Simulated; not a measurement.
A run of the program:

The input input:

```
crystal:
  lattice:
    - [3.46478866, 0.0, 0.0]
    - [0.0, 3.46478866, 0.0]
    - [0.0, 0.0, 3.46478866]
  atoms:
    - { symbol: In, position: [0.5, 0.5, 0.5] }
    - { symbol: Ag, position: [0.0, 0.0, 0.0] }
hamiltonian:
  xc: hf
  pseudopotentials: { kind: paw }
kpoints:
  mp_grid: { grid: [4, 4, 4] }
scf:
  occupations: { method: fermi_dirac, width: 0.05 }
output:
  forces: true
  stress: true
  eigenvalues: true
```

Hardware: 1 × NVIDIA H100 80GB HBM3 with 2 threads of AMD EPYC 7R13 Processor (Zen 3), on a shared host.

Problem. Estimate the wall time of this run.

Solution. Wall time 9.9 s on 1 × NVIDIA H100 80GB HBM3 with 2 threads of AMD EPYC 7R13 Processor (Zen 3), on a shared host, peak memory 1.7 GiB. Counts: scf iterations 38, plane waves 799, k points 10, bands 20.
